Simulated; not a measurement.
# V2O5: a point defect seen from the nuclei (S on an O site), part 2 of 4

How do the nuclei near a point defect see it? The defect is S on an O site in V2O5 (cell charge 0), first unrelaxed. The cell is a supercell built from a computed entry of the Materials Project. Planned: a single point, then a relaxation, then r2SCAN, then a check of dr2_threshold with ecutrho_ratio.

DFT, PBE, plane-wave PAW, default files, scalar-relativistic, as far as a step names no other. Earlier steps stand in the parts before.

## 3. Ions relaxed

input.yaml: that of step 2 with these lines changed.

```diff
@@ -76 +76,4 @@
     contact_densities: true
+relax:
+  f_tol: 0.03
+  max_steps: 40
```

Started as:

```bash
$ dft run input.yaml --threads 4 --pin off --max-ram 8192MiB --backend cpu --events-out ev --progress --plain --runs-dir out
```

The log of the run:

```text
Warning: output.stress: scf.convergence.dr2_threshold = 1e-7 eV (the SCF's general default) is looser than the 5.6e-9 eV advised for a printed stress (1e-10 eV for each atom of the cell: 56). What an SCF threshold leaves in a stress goes as its square root, and in the free energy as the threshold itself, and one threshold admits the most on a small cell: of the crystals measured, under no hybrid functional and no lock of the moments, on runs that ended without the residual-converged pass, on stresses that held no estimate of that error, the worst erred by over 100 MPa in a component at 1e-7 eV an atom and by under 5 at 1e-10. Every solve of this run answers to scf.convergence.dr2_threshold, and the tensor of one is reported: a single SCF on the reported geometry and on this run's grids (its basis.xc_grid and basis.ecutrho_ratio typed), with scf.convergence.dr2_threshold at 5.6e-9 eV or tighter, prints it and tightens no other solve. Else set scf.convergence.dr2_threshold to 5.6e-9 eV or tighter. The threshold is an SCF's pass mark: one that does not reach it within its budget of iterations ends unconverged, or closes short of it on a stop that the run arms, and scf.convergence.dr2_threshold's page says what that costs each kind of run
Warning: RAYON_NUM_THREADS=4 ignored (pool sized by the plan → 4); use --threads N
Engine: dft, x86_64-unknown-linux-gnu
Pseudopotentials: kind: paw
Pseudopotential: V, paw, valence charge 13, recommended cutoff 420 eV (normal), V.paw
Pseudopotential: S, paw, valence charge 6, recommended cutoff 420 eV (normal), S.paw
Pseudopotential: O, paw, valence charge 6, recommended cutoff 420 eV (normal), O.paw
Functional definition: PBE
  parameter kappa = 0.804
  parameter beta = 0.06672455060314922
  exchange = pbe_x(kappa = kappa, mu = beta*pi^2/3)
  correlation = pbe_c(beta = beta)
Crystal: 56 atoms, lattice volume = 596.688 Å³
Basis set: ecut = 420 eV, 11595 PW (Γ), exchange–correlation on 96×96×192 points (8 copies of the dense FFT grid, shifted against one another)
Bands: 280, of which v1, the nominal top of the filled ones, is band 224 counted from 1 (223 counted from 0)
Symmetry: 1 space group operations
Space group: P1 (ITA 1), of the structure as read, at distance tolerance 8.4e-5 Å
k-points: 10 of 18 (time reversal used)
Non-local potential: V, projectors of the file, l = 0: 3, l = 1: 2, l = 2: 3, l = 3: 1
Non-local potential: S, projectors of the file, l = 0: 2, l = 1: 2, l = 2: 2
Non-local potential: O, projectors of the file, l = 0: 2, l = 1: 2, l = 2: 1
PAW form: soft (Blöchl's): semilocal exchange-correlation on the pseudo side does not see the compensation charge
PAW one-centre angular grid: V, 590 points (default); XC on 64 Gauss nodes
PAW one-centre angular grid: S, 110 points (default); XC on 64 Gauss nodes
PAW one-centre angular grid: O, 110 points (default); XC on 64 Gauss nodes
Initial density: superposition of atomic densities (neutral atoms: chi_scale 0, normalization atom), corrected by the library's trained network
Initial wavefunctions: pseudopotential atomic-orbital guess
Functional: x = pbe(κ = 0.804, μ = 0.2195149727645171), c = pbe(β = 0.06672455060314922)
SCF iter   1: F=—  HF=-69651.032480 eV  |F-HF|=—  |Δ(HF+E_count)|=         —  Δρ=9.06e-3  dr2=8.12e-1  ethr=1.77e-3  ⟨swp⟩=5.9  Hψ=9253  notcnv=0  defer=121
preconditioner: auto → Resta (q_TF=auto, 2.601 Å⁻¹)  ε∞=10.1  [insulator: Δε(μ)=1.237 eV  Ē_g=9.003 eV  σ=0.010 eV  W_gap=1.00  n_scr=172 (ndim 8)  ℏωp=27.2 eV  f_vac=0.045  D(μ)=0.00/eV (n_scr^D=0)  ε∞_Penn≈10.1]
SCF iter   2: F=—  HF=-69651.003174 eV  |F-HF|=—  |Δ(HF+E_count)|=   2.93e-2  Δρ=8.75e-3  dr2=4.57e-1  ethr=1.81e-4  ⟨swp⟩=2.0  Hψ=4922  notcnv=0  defer=488
SCF iter   3: F=—  HF=-69650.956415 eV  |F-HF|=—  |Δ(HF+E_count)|=   4.68e-2  Δρ=3.46e-3  dr2=9.08e-2  ethr=1.02e-4  ⟨swp⟩=3.2  Hψ=4047  notcnv=0  defer=488
SCF iter   4: F=—  HF=-69650.950176 eV  |F-HF|=—  |Δ(HF+E_count)|=   6.24e-3  Δρ=2.10e-3  dr2=3.60e-2  ethr=2.03e-5  ⟨swp⟩=2.6  Hψ=3605  notcnv=0  defer=488
SCF iter   5: F=—  HF=-69650.946907 eV  |F-HF|=—  |Δ(HF+E_count)|=   3.27e-3  Δρ=6.25e-4  dr2=2.73e-3  ethr=8.03e-6  ⟨swp⟩=2.4  Hψ=3581  notcnv=0  defer=488
SCF iter   6: F=—  HF=-69650.947402 eV  |F-HF|=—  |Δ(HF+E_count)|=   4.95e-4  Δρ=3.74e-4  dr2=9.50e-4  ethr=6.09e-7  ⟨swp⟩=2.4  Hψ=4185  notcnv=0  defer=488
SCF iter   7: F=—  HF=-69650.947385 eV  |F-HF|=—  |Δ(HF+E_count)|=   1.67e-5  Δρ=2.61e-4  dr2=5.30e-4  ethr=2.12e-7  ⟨swp⟩=2.1  Hψ=4012  notcnv=0  defer=488
SCF iter   8: F=—  HF=-69650.947350 eV  |F-HF|=—  |Δ(HF+E_count)|=   3.55e-5  Δρ=1.09e-4  dr2=9.51e-5  ethr=1.18e-7  ⟨swp⟩=2.0  Hψ=4012  notcnv=0  defer=488
SCF iter   9: F=—  HF=-69650.947353 eV  |F-HF|=—  |Δ(HF+E_count)|=   3.49e-6  Δρ=6.14e-5  dr2=2.33e-5  ethr=2.12e-8  ⟨swp⟩=2.0  Hψ=3520  notcnv=0  defer=488
SCF iter  10: F=-69650.947347 eV  HF=-69650.947359 eV  |F-HF|=1.15e-5  |Δ(HF+E_count)|=   5.45e-6  Δρ=4.73e-5  dr2=1.64e-5  ethr=5.02e-9  ⟨swp⟩=3.0  Hψ=7160  notcnv=0
SCF 1 converged in 10 iterations: F = -69650.947347 eV  dr2 = 1.64e-5
relax step   1: F+E_penalty+E_count = -69650.94734727 eV  Δ(F+E_penalty+E_count) = +0.000e0 eV  max|allowed force component| = 1.541e1 eV/Å  Δτ_max = 0.0000 Å  (10 SCF iters, dr2 threshold 2.25e-5 eV, accepted)
[... from here on, the SCF cycles and remarks between the steps are left out ...]
relax step   2: F+E_penalty+E_count = -69654.25892593 eV  Δ(F+E_penalty+E_count) = -3.312e0 eV  max|allowed force component| = 2.698e0 eV/Å  Δτ_max = 0.1848 Å  (9 SCF iters, dr2 threshold 1.00e-4 eV, accepted)
relax step   3: F+E_penalty+E_count = -69654.68000823 eV  Δ(F+E_penalty+E_count) = -4.211e-1 eV  max|allowed force component| = 5.788e-1 eV/Å  Δτ_max = 0.1490 Å  (8 SCF iters, dr2 threshold 1.00e-4 eV, accepted)
relax step   4: F+E_penalty+E_count = -69654.80247393 eV  Δ(F+E_penalty+E_count) = -1.225e-1 eV  max|allowed force component| = 3.913e-1 eV/Å  Δτ_max = 0.0726 Å  (9 SCF iters, dr2 threshold 2.09e-5 eV, accepted)
relax step   5: F+E_penalty+E_count = -69654.75181834 eV  Δ(F+E_penalty+E_count) = +5.066e-2 eV  max|allowed force component| = 9.939e-1 eV/Å  Δτ_max = 0.0771 Å  (10 SCF iters, dr2 threshold 9.57e-6 eV, rejected (line search))
relax step   6: F+E_penalty+E_count = -69654.84803961 eV  Δ(F+E_penalty+E_count) = -4.557e-2 eV  max|allowed force component| = 1.309e-1 eV/Å  Δτ_max = 0.0329 Å  (13 SCF iters, accepted)
relax step   7: F+E_penalty+E_count = -69654.85087952 eV  Δ(F+E_penalty+E_count) = -2.840e-3 eV  max|allowed force component| = 6.004e-1 eV/Å  Δτ_max = 0.0879 Å  (12 SCF iters, dr2 threshold 1.92e-6 eV, accepted)
relax step   8: F+E_penalty+E_count = -69654.87790613 eV  Δ(F+E_penalty+E_count) = -2.703e-2 eV  max|allowed force component| = 1.372e-1 eV/Å  Δτ_max = 0.0221 Å  (7 SCF iters, dr2 threshold 4.03e-5 eV, accepted)
relax step   9: F+E_penalty+E_count = -69654.87270760 eV  Δ(F+E_penalty+E_count) = +5.199e-3 eV  max|allowed force component| = 3.110e-1 eV/Å  Δτ_max = 0.0309 Å  (10 SCF iters, dr2 threshold 1.18e-6 eV, rejected (line search))
relax step  10: F+E_penalty+E_count = -69654.88299720 eV  Δ(F+E_penalty+E_count) = -5.091e-3 eV  max|allowed force component| = 9.831e-2 eV/Å  Δτ_max = 0.0135 Å  (11 SCF iters, accepted)
relax step  11: F+E_penalty+E_count = -69654.87892517 eV  Δ(F+E_penalty+E_count) = +4.072e-3 eV  max|allowed force component| = 1.701e-1 eV/Å  Δτ_max = 0.0440 Å  (12 SCF iters, rejected (line search))
relax step  12: F+E_penalty+E_count = -69654.88808322 eV  Δ(F+E_penalty+E_count) = -5.086e-3 eV  max|allowed force component| = 5.064e-2 eV/Å  Δτ_max = 0.0220 Å  (12 SCF iters, accepted)
relax step  13: F+E_penalty+E_count = -69654.88906920 eV  Δ(F+E_penalty+E_count) = -9.860e-4 eV  max|allowed force component| = 3.502e-2 eV/Å  Δτ_max = 0.0081 Å  (10 SCF iters, accepted)
relax step  14: F+E_penalty+E_count = -69654.88917643 eV  Δ(F+E_penalty+E_count) = -1.072e-4 eV  max|allowed force component| = 5.459e-2 eV/Å  Δτ_max = 0.0131 Å  (11 SCF iters, accepted)
relax step  15: F+E_penalty+E_count = -69654.88988447 eV  Δ(F+E_penalty+E_count) = -7.080e-4 eV  max|allowed force component| = 1.987e-2 eV/Å  Δτ_max = 0.0050 Å  (7 SCF iters, dr2 threshold 1.43e-6 eV, accepted)
relax step  16: F+E_penalty+E_count = -69654.88988482 eV  Δ(F+E_penalty+E_count) = -3.451e-7 eV  max|allowed force component| = 1.986e-2 eV/Å  Δτ_max = 0.0000 Å  (5 SCF iters, accepted)
NSCF: frozen V_eff on 10 k-points
the band table was solved once a step of the walk had ended and its energy, with any forces and stress, was formed, with the checks that follow a solve (10751 applications of the Hamiltonian). They found nothing against the state; the energy, forces and stress were not computed again (output.eigenvalues in the input reference)
SCF converged after 5 iterations
Free energy (F): -69654.889885 eV
Harris-Foulkes:  -69654.889885 eV  (|F-HF|=1.31e-8)
Internal energy: -69654.889885 eV  (E = F + TS)
E sigma→0 (E₀):  -69654.889885 eV
Fermi energy:    8.418117 eV
--- Per-component energies (eV) ---
[... 14 lines left out ...]
--- Forces (eV/Å), atoms counted from 1 ---
  atom   1  V      0.00703415     0.00330052     0.00622581
  atom   2  V      0.00736388    -0.00283224     0.00386846
  atom   3  V     -0.00807409    -0.00052967    -0.00188900
  atom   4  V     -0.00216134     0.00662337     0.00691739
  atom   5  V     -0.00095654     0.00315217    -0.00209231
  atom   6  V      0.00954289    -0.00627682     0.00406056
[... 50 lines left out ...]
  max |Σ_I F_I| component: 1.27e-4 eV/Å
--- Stress (GPa, compression-positive) ---
       -0.287785       0.057071       0.017145
        0.057071       1.346356      -1.139718
        0.017145      -1.139717       2.175297
  P = ⅓ Tr σ = 1.0780 GPa (10.780 kbar)
--- PAW observables at the nuclei: V_zz in 10²¹ V/m², potentials from the cell's mean, atoms counted from 1 ---
  atom   1  V  V_zz =    +5.758529   η = 0.2261   by run symmetry: allowed   C_q = -7.2405 MHz
            electrostatic potential = -2687.902609 V   contact ρ = 66015.036606 e/Å³
  atom   2  V  V_zz =    +4.904301   η = 0.4297   by run symmetry: allowed   C_q = -6.1664 MHz
            electrostatic potential = -2687.630356 V   contact ρ = 66015.533099 e/Å³
  atom   3  V  V_zz =    +5.032704   η = 0.4939   by run symmetry: allowed   C_q = -6.3279 MHz
            electrostatic potential = -2687.614237 V   contact ρ = 66015.918302 e/Å³
  atom   4  V  V_zz =    +5.686360   η = 0.5534   by run symmetry: allowed   C_q = -7.1498 MHz
            electrostatic potential = -2687.687997 V   contact ρ = 66015.623721 e/Å³
  atom   5  V  V_zz =    +5.311053   η = 0.5090   by run symmetry: allowed   C_q = -6.6779 MHz
            electrostatic potential = -2687.634279 V   contact ρ = 66015.696713 e/Å³
  atom   6  V  V_zz =    +5.723143   η = 0.4690   by run symmetry: allowed   C_q = -7.1960 MHz
            electrostatic potential = -2687.937800 V   contact ρ = 66013.336703 e/Å³
  atom   7  V  V_zz =    +5.315395   η = 0.8001   by run symmetry: allowed   C_q = -6.6833 MHz
            electrostatic potential = -2687.632629 V   contact ρ = 66015.689520 e/Å³
  atom   8  V  V_zz =    +5.516416   η = 0.5369   by run symmetry: allowed   C_q = -6.9361 MHz
            electrostatic potential = -2687.707498 V   contact ρ = 66015.765965 e/Å³
  atom   9  V  V_zz =    +4.799565   η = 0.8089   by run symmetry: allowed   C_q = -6.0348 MHz
            electrostatic potential = -2687.761104 V   contact ρ = 66016.032551 e/Å³
  atom  10  V  V_zz =    -4.006442   η = 0.2488   by run symmetry: allowed   C_q = +5.0375 MHz
            electrostatic potential = -2687.630154 V   contact ρ = 66016.001288 e/Å³
  atom  11  V  V_zz =    +4.190921   η = 0.5935   by run symmetry: allowed   C_q = -5.2695 MHz
            electrostatic potential = -2687.755998 V   contact ρ = 66016.191989 e/Å³
  atom  12  V  V_zz =    +4.805895   η = 0.7253   by run symmetry: allowed   C_q = -6.0427 MHz
            electrostatic potential = -2687.828356 V   contact ρ = 66016.022632 e/Å³
  atom  13  V  V_zz =    +4.866037   η = 0.7571   by run symmetry: allowed   C_q = -6.1183 MHz
            electrostatic potential = -2687.819252 V   contact ρ = 66015.479239 e/Å³
  atom  14  V  V_zz =    +4.174372   η = 0.7046   by run symmetry: allowed   C_q = -5.2487 MHz
            electrostatic potential = -2687.693784 V   contact ρ = 66016.151719 e/Å³
  atom  15  V  V_zz =    +5.349407   η = 0.2842   by run symmetry: allowed   C_q = -6.7261 MHz
            electrostatic potential = -2687.796762 V   contact ρ = 66016.361544 e/Å³
  atom  16  V  V_zz =    +4.462372   η = 0.8882   by run symmetry: allowed   C_q = -5.6108 MHz
            electrostatic potential = -2687.848497 V   contact ρ = 66015.624951 e/Å³
  atom  17  S  V_zz =    +5.685324   η = 0.6085   by run symmetry: allowed   C_q = -9.5405 MHz
            electrostatic potential = -1634.404334 V   contact ρ = 19772.869749 e/Å³
  atom  18  O  V_zz =    -1.892184   η = 0.9382   by run symmetry: allowed   C_q = +1.1704 MHz
            electrostatic potential = -622.619136 V   contact ρ = 2160.376306 e/Å³
  atom  19  O  V_zz =    -1.950549   η = 0.9125   by run symmetry: allowed   C_q = +1.2065 MHz
            electrostatic potential = -622.710030 V   contact ρ = 2160.416543 e/Å³
  atom  20  O  V_zz =    -2.473304   η = 0.3805   by run symmetry: allowed   C_q = +1.5298 MHz
            electrostatic potential = -622.631467 V   contact ρ = 2160.433003 e/Å³
  atom  21  O  V_zz =    -1.959188   η = 0.7710   by run symmetry: allowed   C_q = +1.2118 MHz
            electrostatic potential = -622.731281 V   contact ρ = 2160.818380 e/Å³
  atom  22  O  V_zz =    +2.364801   η = 0.4337   by run symmetry: allowed   C_q = -1.4627 MHz
            electrostatic potential = -622.558408 V   contact ρ = 2160.848273 e/Å³
  atom  23  O  V_zz =    +1.982735   η = 0.5950   by run symmetry: allowed   C_q = -1.2264 MHz
            electrostatic potential = -622.672128 V   contact ρ = 2160.852237 e/Å³
  atom  24  O  V_zz =    -2.327683   η = 0.7412   by run symmetry: allowed   C_q = +1.4397 MHz
            electrostatic potential = -622.799488 V   contact ρ = 2160.651754 e/Å³
  atom  25  O  V_zz =    -1.865358   η = 0.2324   by run symmetry: allowed   C_q = +1.1538 MHz
            electrostatic potential = -622.551782 V   contact ρ = 2160.677295 e/Å³
  atom  26  O  V_zz =    -1.864361   η = 0.7595   by run symmetry: allowed   C_q = +1.1531 MHz
            electrostatic potential = -622.577803 V   contact ρ = 2160.508567 e/Å³
  atom  27  O  V_zz =    +2.145472   η = 0.7575   by run symmetry: allowed   C_q = -1.3270 MHz
            electrostatic potential = -622.595262 V   contact ρ = 2160.242078 e/Å³
  atom  28  O  V_zz =    -2.142121   η = 0.6340   by run symmetry: allowed   C_q = +1.3249 MHz
            electrostatic potential = -622.700009 V   contact ρ = 2160.437281 e/Å³
  atom  29  O  V_zz =    +1.720068   η = 0.7619   by run symmetry: allowed   C_q = -1.0639 MHz
            electrostatic potential = -622.633793 V   contact ρ = 2160.751136 e/Å³
  atom  30  O  V_zz =    +2.610987   η = 0.7674   by run symmetry: allowed   C_q = -1.6150 MHz
            electrostatic potential = -622.664908 V   contact ρ = 2160.878480 e/Å³
  atom  31  O  V_zz =    +2.080774   η = 0.8537   by run symmetry: allowed   C_q = -1.2870 MHz
            electrostatic potential = -622.767134 V   contact ρ = 2160.762478 e/Å³
  atom  32  O  V_zz =    -1.732107   η = 0.9313   by run symmetry: allowed   C_q = +1.0713 MHz
            electrostatic potential = -622.728176 V   contact ρ = 2160.822604 e/Å³
  atom  33  O  V_zz =    -4.217425   η = 0.5200   by run symmetry: allowed   C_q = +2.6086 MHz
            electrostatic potential = -622.893213 V   contact ρ = 2158.591884 e/Å³
  atom  34  O  V_zz =    -4.425866   η = 0.1768   by run symmetry: allowed   C_q = +2.7375 MHz
            electrostatic potential = -622.959296 V   contact ρ = 2158.991521 e/Å³
  atom  35  O  V_zz =    -4.495485   η = 0.2655   by run symmetry: allowed   C_q = +2.7806 MHz
            electrostatic potential = -622.937384 V   contact ρ = 2158.687479 e/Å³
  atom  36  O  V_zz =    -4.306252   η = 0.4516   by run symmetry: allowed   C_q = +2.6635 MHz
            electrostatic potential = -622.778303 V   contact ρ = 2158.609429 e/Å³
  atom  37  O  V_zz =    -4.638973   η = 0.3814   by run symmetry: allowed   C_q = +2.8693 MHz
            electrostatic potential = -622.895833 V   contact ρ = 2158.989647 e/Å³
  atom  38  O  V_zz =    -4.582416   η = 0.3664   by run symmetry: allowed   C_q = +2.8343 MHz
            electrostatic potential = -622.916407 V   contact ρ = 2158.632463 e/Å³
  atom  39  O  V_zz =    -4.637203   η = 0.4686   by run symmetry: allowed   C_q = +2.8682 MHz
            electrostatic potential = -622.844043 V   contact ρ = 2158.447093 e/Å³
  atom  40  O  V_zz =    -3.715674   η = 0.3438   by run symmetry: allowed   C_q = +2.2982 MHz
            electrostatic potential = -622.834502 V   contact ρ = 2158.685998 e/Å³
  atom  41  O  V_zz =    -4.646786   η = 0.5520   by run symmetry: allowed   C_q = +2.8741 MHz
            electrostatic potential = -622.806422 V   contact ρ = 2158.342530 e/Å³
  atom  42  O  V_zz =    -5.043846   η = 0.5861   by run symmetry: allowed   C_q = +3.1197 MHz
            electrostatic potential = -622.869037 V   contact ρ = 2158.132112 e/Å³
  atom  43  O  V_zz =    -4.642520   η = 0.3661   by run symmetry: allowed   C_q = +2.8715 MHz
            electrostatic potential = -622.619005 V   contact ρ = 2157.847593 e/Å³
  atom  44  O  V_zz =    -4.072798   η = 0.6797   by run symmetry: allowed   C_q = +2.5191 MHz
            electrostatic potential = -622.795127 V   contact ρ = 2158.312583 e/Å³
  atom  45  O  V_zz =    -5.032307   η = 0.5224   by run symmetry: allowed   C_q = +3.1126 MHz
            electrostatic potential = -622.900111 V   contact ρ = 2158.277654 e/Å³
  atom  46  O  V_zz =    -4.594410   η = 0.7410   by run symmetry: allowed   C_q = +2.8417 MHz
            electrostatic potential = -622.742773 V   contact ρ = 2158.038826 e/Å³
  atom  47  O  V_zz =    -3.833742   η = 0.8203   by run symmetry: allowed   C_q = +2.3713 MHz
            electrostatic potential = -622.821900 V   contact ρ = 2158.180087 e/Å³
  atom  48  O  V_zz =    -5.052732   η = 0.3343   by run symmetry: allowed   C_q = +3.1252 MHz
            electrostatic potential = -622.792054 V   contact ρ = 2158.375892 e/Å³
  atom  49  O  V_zz =    -3.498932   η = 0.9787   by run symmetry: allowed   C_q = +2.1642 MHz
            electrostatic potential = -622.796846 V   contact ρ = 2159.254253 e/Å³
  atom  50  O  V_zz =    -3.608173   η = 0.9954   by run symmetry: allowed   C_q = +2.2317 MHz
            electrostatic potential = -622.811058 V   contact ρ = 2159.237941 e/Å³
  atom  51  O  V_zz =    +3.669226   η = 0.7722   by run symmetry: allowed   C_q = -2.2695 MHz
            electrostatic potential = -622.845464 V   contact ρ = 2159.082398 e/Å³
  atom  52  O  V_zz =    -3.612546   η = 0.9460   by run symmetry: allowed   C_q = +2.2344 MHz
            electrostatic potential = -622.873098 V   contact ρ = 2159.184925 e/Å³
  atom  53  O  V_zz =    +3.839024   η = 0.7306   by run symmetry: allowed   C_q = -2.3745 MHz
            electrostatic potential = -622.857251 V   contact ρ = 2159.051601 e/Å³
  atom  54  O  V_zz =    +2.000274   η = 0.7970   by run symmetry: allowed   C_q = -1.2372 MHz
            electrostatic potential = -622.568442 V   contact ρ = 2159.705991 e/Å³
  atom  55  O  V_zz =    -3.835311   η = 0.6078   by run symmetry: allowed   C_q = +2.3722 MHz
            electrostatic potential = -622.826507 V   contact ρ = 2159.324790 e/Å³
  atom  56  O  V_zz =    +3.816761   η = 0.7429   by run symmetry: allowed   C_q = -2.3607 MHz
            electrostatic potential = -622.907920 V   contact ρ = 2159.090785 e/Å³
--- Band table (eV; the first three rows and the last of 10) ---
[... 4 lines left out ...]
--- Relaxed structure (16 steps of the walk, 13 accepted, 0 SCFs on fresh bases) ---
  F+E_penalty+E_count = -69654.88988482 eV   max|allowed force component| = 1.986e-2 eV/Å
  atoms:
[... 56 lines left out ...]
--- Löwdin populations: 56 sites ---
  site symbol       q [e]
[... 56 lines left out ...]
  spilling = 0.003221 (of n_electrons = 448.000000)
```

Wall time 11 min (4 threads of an x86-64 CPU, shared host); peak memory 4.4 GiB.

Relaxation path:

```tsv
step	energy change (eV)	largest force component (eV/Å)
1	0.0000	15.411
2	-3.3116	2.698
3	-3.7327	0.579
4	-3.8551	0.391
5 (rejected)	-3.8045	0.994
6	-3.9007	0.131
7	-3.9035	0.600
8	-3.9306	0.137
9 (rejected)	-3.9254	0.311
10	-3.9356	0.098
11 (rejected)	-3.9316	0.170
12	-3.9407	0.051
13	-3.9417	0.035
14	-3.9418	0.055
15	-3.9425	0.020
16	-3.9425	0.020
```

Atom 17 (S) moved farthest, 0.354 Å; the mean move was 0.066 Å.

At the end: gap on the mesh 0.69 eV, largest force 0.023 eV/Å, pressure 1.1 GPa.

Against step 2 (V_zz in 10²¹ V/m²; 12 of 56 rows, with the four largest changes of size):

```tsv
site	atoms	V_zz, PBE	V_zz, PBE relaxed	η, PBE	η, PBE relaxed
S	17	-9.27	5.69	0.08	0.61
V6	6	-5.97	5.72	0.83	0.47
V1	1	-4.64	5.76	0.93	0.23
O37	37	-4.94	-4.64	0.49	0.38
O48	48	-5.14	-5.05	0.29	0.33
O49	49	-3.97	-3.50	0.77	0.98
O54	54	-3.33	2.00	0.91	0.80
O34	34	-4.43	-4.43	0.20	0.18
O47	47	-4.64	-3.83	0.57	0.82
V15	15	3.75	5.35	0.48	0.28
V8	8	3.82	5.52	0.54	0.54
V4	4	3.85	5.69	0.55	0.55
```

Site by site (atoms counted from 1): 11 of 56, those nearest the defect, the farthest of each element and the two largest gradients.

```tsv
site	atoms	distance from the defect (Å)	V_zz (10²¹ V/m²)	η	C_Q (MHz)
S	17	0.00	5.69	0.61	-9.54 (³³S)
V6	6	2.10	5.72	0.47	-7.20 (⁵¹V)
V1	1	2.24	5.76	0.23	-7.24 (⁵¹V)
O30	30	2.50	2.61	0.77	-1.61 (¹⁷O)
O54	54	2.67	2.00	0.80	-1.24 (¹⁷O)
O49	49	2.67	-3.50	0.98	2.16 (¹⁷O)
O25	25	2.75	-1.87	0.23	1.15 (¹⁷O)
O37	37	2.78	-4.64	0.38	2.87 (¹⁷O)
O50	50	2.85	-3.61	1.00	2.23 (¹⁷O)
O28	28	6.44	-2.14	0.63	1.32 (¹⁷O)
V4	4	6.63	5.69	0.55	-7.15 (⁵¹V)
```

Direction of the V_zz axis (Cartesian unit vector):

```tsv
site	atom	x	y	z
V1	1	0.53	-0.47	0.71
V2	2	0.29	-0.56	0.77
V3	3	0.28	-0.55	0.79
V4	4	0.22	-0.62	0.75
V5	5	0.25	0.59	0.77
V6	6	0.31	0.89	0.34
V7	7	0.15	0.67	0.72
V8	8	0.28	0.56	0.78
V9	9	0.49	-0.51	0.71
V10	10	0.10	0.79	0.61
```

The sizes of the gradients above 0.15 moved by 13 % in the median, 78 % at the site that moves most (small gradients counted from 0.15; O30, 1.47 to 2.61), with a change of sign at S, V6, V1 and others.

[end of part 2 of 4]
